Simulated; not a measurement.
## LiSm3: equation of state with PBE

LiSm3:

```
Sm Li
1.0
     4.96011    0.00000    0.00000
     0.00000    4.96011    0.00000
     0.00000    0.00000    4.96011
Sm Li
3 1
Direct
  0.50000 0.50000 0.00000
  0.50000 0.00000 0.50000
  0.00000 0.50000 0.50000
  0.00000 0.00000 0.00000
```

The cell comes from a database or a generator and needn't be the stable form of this composition.

| Quantity | Value |
| --- | --- |
| Program | unnamed code |
| Task | equation of state |
| Functional | PBE |
| Potentials or basis | built-in PAW |
| Cutoff | 420 eV |
| Density cutoff | 1680 eV |
| k mesh | 6 × 6 × 6 |
| Occupations | fermi-dirac, width 0.05 eV |
| Spin | collinear spin, ferromagnetic start |
| Starting moments | [5.0, 5.0, 5.0, 0.0] μB |

```
Equilibrium volume : 34.30 Å³/atom (rough: see the caveat)
Bulk modulus       : 15.8 GPa (rough)
```

Energy against volume, from the lowest point:
```
volume (Å³/atom)  energy (meV/atom)
          28.678              52.01
          29.288              38.82
          29.898              27.62
          30.508              18.27
          31.118              10.63
          31.728               4.59
          32.339               0.00
```

All runs of the series together: 5.8 min on 2 threads of Intel(R) Xeon(R) Processor @ 2.50GHz (Skylake/Cascade Lake), on a shared host.

Caveat: the minimum lies near or beyond the end of the volumes run; without U or exact exchange the f levels are misplaced, which can close gaps and shift moments and volumes. The state reached can hang on the start; a lower one may exist.
